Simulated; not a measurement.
# SnO: candidate structures, part 4 of 4

Aim: relax 2 candidate structures of SnO by the same steps and rank them by energy.

DFT r2SCAN, scalar-relativistic, plane waves, PAW.

### 8 Rough relaxation on the coarse mesh (candidate B)

input.yaml

```yaml
crystal:
  lattice:
    - [3.1051543204, 0.0, 0.0]
    - [0.0, 3.1051543204, 0.0]
    - [0.0, 0.0, 3.1051543204]
  atoms:
    - { symbol: Sn, position: [0.5, 0.5, 0.5] }
    - { symbol: O, position: [0.0, 0.0, 0.0] }
basis:
  ecutwfc: 500
kpoints:
  mp_grid: { grid: [6, 6, 6] }
hamiltonian:
  xc: r2scan
scf:
  occupations: { method: gaussian, width: 0.1 }
  lower_state_search: "off"
output:
  forces: true
  stress: true
  eigenvalues: true
relax:
  adjacent_minimum: "off"
  f_tol: 0.04
  max_steps: 70
  cell: { stress_tol: 0.4 }
```

On the command line:

```bash
> dft run input.yaml --threads 1 --pin off --max-ram 2560MiB --backend cpu --events-out ev --progress --plain --runs-dir out
```

The log of the run, shortened:

```text
Warning: RAYON_NUM_THREADS=1 ignored (pool sized by the plan → 1); use --threads N
[...]
Pseudopotentials: kind: paw
Pseudopotential: Sn, paw, valence charge 14, recommended cutoff 500 eV (meta_gga), Sn.paw
Pseudopotential: O, paw, valence charge 6, recommended cutoff 500 eV (meta_gga), O.paw
Functional definition: r2SCAN
[...]
Crystal: 2 atoms, lattice volume = 29.940 Å³
[...]
--- Relaxed structure (1 steps of the walk, 1 accepted, 1 SCFs on fresh bases) ---
  F+E_penalty+E_count = -6605.44133506 eV   max|allowed force component| = 1.002e-28 eV/Å   (the final SCF, on the basis selected at the relaxed cell)
  cell:  # Å, volume = 29.9398 Å³
    - [3.1051543204, 0.0, 0.0]
    - [0.0, 3.1051543204, 0.0]
    - [0.0, 0.0, 3.1051543204]
  atoms:
    - { symbol: Sn, position: [0.49999999999999994, 0.49999999999999994, 0.49999999999999994] }
    - { symbol: O, position: [0.0, 0.0, 0.0] }
```

Wall time 7.1 s (1 thread of Intel Xeon Platinum 8259CL at 2.50GHz (Skylake/Cascade Lake), shared host); peak memory 0.41 GiB.

Relaxation path:

```csv
step,energy from step 1 (eV/cell),largest force component (eV/Å),pressure (GPa),volume (Å³)
1,0.0000,0.0000,-0.02,29.94
2,0.0000,0.0000,-0.02,29.94
```

Step 1 is the start. Step 2 repeats the geometry before it on a plane-wave basis chosen anew for that cell, so its energy need not be comparable with the rows above.

|  | before | after | change |
| --- | --- | --- | --- |
| a (Å) | 3.105 | 3.105 | 0.0 % |
| b (Å) | 3.105 | 3.105 | 0.0 % |
| c (Å) | 3.105 | 3.105 | 0.0 % |
| volume (Å³/atom) | 14.97 | 14.97 | 0.0 % |
| shortest distance (Å) | 2.689 | 2.689 | 0.0 % |
| space group (0.01 Å) | Pm-3m | Pm-3m | same |

The run keeps the 48 symmetry operations of the start, so it could not have lowered the symmetry.

### 9 The relaxation (candidate B)

input.yaml

```yaml
crystal:
  lattice:
    - [3.1051543204, 0.0, 0.0]
    - [0.0, 3.1051543204, 0.0]
    - [0.0, 0.0, 3.1051543204]
  atoms:
    - { symbol: Sn, position: [0.5, 0.5, 0.5] }
    - { symbol: O, position: [0.0, 0.0, 0.0] }
basis:
  ecutwfc: 500
kpoints:
  mp_grid: { grid: [12, 12, 12] }
hamiltonian:
  xc: r2scan
scf:
  occupations: { method: gaussian, width: 0.02 }
output:
  forces: true
  stress: true
  eigenvalues: true
relax:
  adjacent_minimum: "off"
  f_tol: 0.01
  max_steps: 80
  cell: { stress_tol: 0.05 }
```

On the command line:

```bash
> dft run input.yaml --threads 1 --pin off --max-ram 2560MiB --backend cpu --events-out ev --progress --plain --runs-dir out
```

The log of the run, shortened:

```text
Warning: RAYON_NUM_THREADS=1 ignored (pool sized by the plan → 1); use --threads N
[...]
[... 4 set-up lines as earlier in the session ...]
[...]
Crystal: 2 atoms, lattice volume = 29.940 Å³
[...]
--- Relaxed structure (3 steps of the walk, 2 accepted, 1 SCFs on fresh bases) ---
  F+E_penalty+E_count = -6605.44375819 eV   max|allowed force component| = 4.536e-30 eV/Å   (the final SCF, on the basis selected at the relaxed cell)
  cell:  # Å, volume = 29.8461 Å³
    - [3.1019089669198117, -1.2839532962581572e-34, 0.0]
    - [-1.2839532962581572e-34, 3.1019089669198117, 0.0]
    - [3.209883240645393e-35, 0.0, 3.1019089669198117]
  atoms:
    - { symbol: Sn, position: [0.5, 0.5, 0.5] }
    - { symbol: O, position: [0.0, -2.7029876975210443e-47, -2.8205089017610894e-47] }
```

It took 25 s on 1 thread of Intel Xeon Platinum 8259CL at 2.50GHz (Skylake/Cascade Lake), shared host; peak memory 0.47 GiB.

The steps of the relaxation:

```
step  E - E(step 1) (eV/cell)  largest force component (eV/Å)  pressure (GPa)  volume (Å³)
   1                   0.0000                          0.0000           -0.34        29.94
   2                   0.0000                          0.0000            0.43        29.73
   3                  -0.0001                          0.0000            0.00        29.85
   4                  -0.0001                          0.0000            0.00        29.85
```

Step 1 is the start. Step 4 repeats the geometry before it on a plane-wave basis chosen anew for that cell, so its energy need not be comparable with the rows above. Step 2 was tried and not accepted.

|  | before | after | change |
| --- | --- | --- | --- |
| a (Å) | 3.105 | 3.102 | -0.1 % |
| b (Å) | 3.105 | 3.102 | -0.1 % |
| c (Å) | 3.105 | 3.102 | -0.1 % |
| volume (Å³/atom) | 14.97 | 14.92 | -0.3 % |
| shortest distance (Å) | 2.689 | 2.686 | -0.1 % |
| space group (0.01 Å) | Pm-3m | Pm-3m | same |

Forces and stress were held to the start's 48 operations: a distortion of lower symmetry was not tested.

### 10 Variant: mp_grid.grid [15, 15, 15], eigensolver.kind davidson

input.yaml

```yaml
crystal:
  lattice:
    - [3.1019089669, 0.0, 0.0]
    - [0.0, 3.1019089669, 0.0]
    - [0.0, 0.0, 3.1019089669]
  atoms:
    - { symbol: Sn, position: [0.5, 0.5, 0.5] }
    - { symbol: O, position: [0.0, 0.0, 0.0] }
basis:
  ecutwfc: 500
kpoints:
  mp_grid: { grid: [15, 15, 15] }
hamiltonian:
  xc: r2scan
scf:
  occupations: { method: gaussian, width: 0.02 }
  eigensolver: { kind: davidson }
output:
  forces: true
  eigenvalues: true
  stress: true
```

On the command line:

```bash
> dft run input.yaml --threads 1 --pin off --max-ram 2560MiB --backend cpu --events-out ev --progress --plain --runs-dir out
```

The log of the run, shortened:

```text
Warning: RAYON_NUM_THREADS=1 ignored (pool sized by the plan → 1); use --threads N
[...]
[... 4 set-up lines as earlier in the session ...]
[...]
Crystal: 2 atoms, lattice volume = 29.846 Å³
[...]
  atom   2  O     -0.00000000     0.00000000     0.00000000
[...]
--- Stress (GPa, compression-positive) ---
        0.027224      -0.000000       0.000000
       -0.000000       0.027224       0.000000
        0.000000       0.000000       0.027224
  P = ⅓ Tr σ = 0.0272 GPa (0.272 kbar)
--- Band table (eV; the first three rows and the last of 120) ---
  k-point 0: bands = ["-10.9499", "-10.9499", "-10.5609", "-10.5609", "-10.5609", "-7.5525", "4.0184", "8.9131", "8.9131", "8.9131", "20.2870", "20.2870", "20.3004", "20.3004"]
[...]
```

It took 10 s on 1 thread of Intel Xeon Platinum 8259CL at 2.50GHz (Skylake/Cascade Lake), shared host; peak memory 0.45 GiB.

```
    run     ending  energy change  pressure (GPa)  gap (eV)  force (eV/Å)  cycles  time
 step 9  converged              0             0.0      0.00          0.00       -  25 s
variant  converged  -1.1 meV/atom             0.0      0.31          0.00       9  10 s
```

Changing the k-point mesh and solver moves the energy by -1.1 meV/atom, and a gap of 0.31 eV opens on the mesh. Sampling errors of the energy have no fixed sign. Of the settings changed, the mesh is the one that moves energies this far. A gap read on a mesh depends on which points the mesh holds, and a coarse mesh shifts the density too.

### 11 Relaxation repeated (candidate B)

input.yaml

```yaml
crystal:
  lattice:
    - [3.1019089669, 0.0, 0.0]
    - [0.0, 3.1019089669, 0.0]
    - [0.0, 0.0, 3.1019089669]
  atoms:
    - { symbol: Sn, position: [0.5, 0.5, 0.5] }
    - { symbol: O, position: [0.0, 0.0, 0.0] }
basis:
  ecutwfc: 500
kpoints:
  mp_grid: { grid: [18, 18, 18] }
hamiltonian:
  xc: r2scan
scf:
  occupations: { method: gaussian, width: 0.1 }
output:
  forces: true
  stress: true
  eigenvalues: true
relax:
  adjacent_minimum: "off"
  f_tol: 0.01
  max_steps: 80
  cell: { stress_tol: 0.05 }
```

On the command line:

```bash
> dft run input.yaml --threads 1 --pin off --max-ram 2560MiB --backend cpu --events-out ev --progress --plain --runs-dir out
```

The log of the run, shortened:

```text
Warning: RAYON_NUM_THREADS=1 ignored (pool sized by the plan → 1); use --threads N
[...]
[... 4 set-up lines as earlier in the session ...]
[...]
Crystal: 2 atoms, lattice volume = 29.846 Å³
[...]
--- Relaxed structure (1 steps of the walk, 1 accepted, 1 SCFs on fresh bases) ---
  F+E_penalty+E_count = -6605.44493763 eV   max|allowed force component| = 6.022e-29 eV/Å   (the final SCF, on the basis selected at the relaxed cell)
  cell:  # Å, volume = 29.8461 Å³
    - [3.1019089669, 0.0, 0.0]
    - [0.0, 3.1019089669, 0.0]
    - [0.0, 0.0, 3.1019089669]
  atoms:
    - { symbol: Sn, position: [0.49999999999999994, 0.49999999999999994, 0.49999999999999994] }
    - { symbol: O, position: [0.0, 0.0, 0.0] }
```

It took 28 s on 1 thread of Intel Xeon Platinum 8259CL at 2.50GHz (Skylake/Cascade Lake), shared host; peak memory 0.53 GiB.

The steps of the relaxation:

| step | E - E(step 1) (eV/cell) | largest force component (eV/Å) | pressure (GPa) | volume (Å³) |
| --- | --- | --- | --- | --- |
| 1 | 0.0000 | 0.0000 | 0.01 | 29.85 |
| 2 | 0.0000 | 0.0000 | 0.01 | 29.85 |

Step 1 is the start. Step 2 repeats the geometry before it on a plane-wave basis chosen anew for that cell, so its energy need not be comparable with the rows above.

|  | before | after | change |
| --- | --- | --- | --- |
| a (Å) | 3.102 | 3.102 | 0.0 % |
| b (Å) | 3.102 | 3.102 | 0.0 % |
| c (Å) | 3.102 | 3.102 | 0.0 % |
| volume (Å³/atom) | 14.92 | 14.92 | 0.0 % |
| shortest distance (Å) | 2.686 | 2.686 | 0.0 % |
| space group (0.01 Å) | Pm-3m | Pm-3m | same |

The run keeps the 48 symmetry operations of the start, so it could not have lowered the symmetry.

### 12 Results

The summary covers parts 1 to 4. Changes of volume or cell count from the first structure of part 1.

Formation energies count from the elements, computed with the same settings in runs not shown here.

```
candidate                                                              start  space group at the end  atoms  volume (Å³/atom)  energy above the lowest (meV/atom)  gap on the mesh (eV)  formation energy (eV/atom)
        A  structure listed in a database for this formula (P4/nmm, No. 129)                  P4/nmm      4             17.89                                 0.0                  0.36                      -1.361
        B                                 CuAu (L1_0) type (P4/mmm, No. 123)                   Pm-3m      2             14.92                               950.7                  0.00                      -0.411
```

The lowest is A, in P4/nmm; B follows 951 meV/atom higher. Other structures, not tried here, may lie lower. Candidate B ended in another space group than at the start: P4/mmm to Pm-3m. With -1.36 eV/atom the lowest lies under the elements, which doesn't yet make it stable against other compounds of them.

These are semilocal Kohn-Sham gaps, which aren't the measured quantity. Such gaps usually fall short of the measured ones.
